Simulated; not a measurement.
**LiMg (Cmmm): charge-density difference against the sublattices, by script**

A script is to give a charge-density difference against the sublattices; the system is LiMg (Cmmm).

Program: the Python package of the program. Level of theory: DFT PBEsol+D3(BJ) with three-body term, plane waves, PAW. These are calculated values, not measurements.

**1. The system**

Symmetry: Cmmm, No. 65, orthorhombic system. Conventional cell: a = 3.449 Å, b = 4.924 Å, c = 4.888 Å, α = 90.00°, β = 90.00°, γ = 90.00°. Li (site symmetry mmm) has 4 Mg at 2.99 Å and 4 Li at 3.01 Å as nearest neighbours. Mg (site symmetry mmm) has 4 Li at 2.99 Å and 4 Mg at 3.01 Å as nearest neighbours.

The script holds or builds the structure itself.

**2. The code**

Contents of limg_drho.py:

```python
import warnings

import dft as az
import numpy as np

vectors0 = np.array([
    [1.724618, -2.461949, 0.0],
    [1.724618, 2.461949, 0.0],
    [0.0, 0.0, 4.888413],
])
sites = [
    ("Li", (0.0, 0.0, 0.0)),
    ("Mg", (0.5, 0.5, 0.5)),
]


def on_lattice(cell):
    crystal = az.Crystal(lattice=az.Lattice.of(cell))
    for symbol, position in sites:
        crystal = crystal.atom(symbol, position)
    return crystal


def main() -> None:
    warnings.simplefilter("ignore", az.DeckWarning)

    def solve(crystal):
        return (
            crystal.calculation()
            .functional("pbesol", dispersion="d3bjatm")
            .occupations("fermi_dirac")
            .basis(460, grid_basis="typed")
            .kpoints(10, 10, 6)
            .density()
            .run(threads=1)
        )


    whole = solve(on_lattice(vectors0))
    difference = whole.density().channels[0].density_e_per_ang3.copy()
    binding = whole.report["free_energy_ev"]
    for element in ["Li", "Mg"]:
        part = az.Crystal(lattice=az.Lattice.of(vectors0))
        for symbol, position in sites:
            if symbol == element:
                part = part.atom(symbol, position)
        alone = solve(part)
        difference -= alone.density().channels[0].density_e_per_ang3
        binding -= alone.report["free_energy_ev"]
        print(f"{element} sublattice: {alone.report['n_electrons']:g} electrons, {alone.report['n_iterations']} iterations")

    voxel = abs(np.linalg.det(vectors0)) / difference.size
    print(f"energy of the crystal less its unpolarised sublattices: {binding / len(sites):.4f} eV/atom")
    print(f"net charge of the difference {difference.sum() * voxel:.5f} e, charge rearranged {0.5 * np.abs(difference).sum() * voxel:.3f} e")
    print(f"extremes {difference.min():.4f} and {difference.max():.4f} e/A^3")
    for (symbol, position) in sites:
        index = tuple(int(round(p * n)) % n for p, n in zip(position, difference.shape))
        print(f"  change of the pseudo-density at the grid point nearest {symbol}: {difference[index]:+.4f} e/A^3")
    profile = difference.mean(axis=(0, 1))
    print("planar mean along the third vector:", np.round(profile[:: max(len(profile) // 12, 1)], 4))


if __name__ == "__main__":
    main()
```

**3. The run**

Started as:

```
$ python limg_drho.py
```

What it wrote:

```text
Li sublattice: 3 electrons, 6 iterations
Mg sublattice: 10 electrons, 6 iterations
energy of the crystal less its unpolarised sublattices: -0.6815 eV/atom
net charge of the difference -0.00000 e, charge rearranged 0.161 e
extremes -0.0245 and 0.0171 e/A^3
  change of the pseudo-density at the grid point nearest Li: -0.0188 e/A^3
  change of the pseudo-density at the grid point nearest Mg: -0.0115 e/A^3
planar mean along the third vector: [-0.0081 -0.0024  0.0074  0.0117  0.0044 -0.0095 -0.0149 -0.0095  0.0044
  0.0117  0.0074 -0.0024]
```

It took 6.5 s on 1 thread of Arm Neoverse V1, shared host; peak memory 0.39 GiB.

**4. Run by run**

One row for each of the 3 runs:

```csv
run,system,energy (eV/atom),volume (Å³/atom),SCF cycles,CPU time (s)
1,LiMg (2 atoms),-1057.7579,20.76,6,2.3
2,Li (1 atom),-202.5832,41.51,6,1.4
3,Mg (1 atom),-1911.5695,41.51,6,2
```

Energies are free energies F = E - TS of the smeared occupations. Totals carry meaning only in balanced differences at one level of theory.

**5. Outcome**

| quantity | value |
| --- | --- |
| crystal less its sublattices | -0.6815 eV/atom |
| runs compared | 3 |

What this shows: All 3 runs converged. Notes:
- The mesh is modest for a metal, so energies can be off by several to tens of meV an atom and pressures by half a GPa or more; differences at equal mesh fare better.
- The fields are valence quantities on the plane-wave grid; their values near the nuclei depend on the potentials.
- The structure comes from a database of computed cells and needn't be a stable or known phase.
- Charge moved counts every rearrangement, bonding and polarisation too, and is no transfer between atoms; the bare sublattices are artificial references.
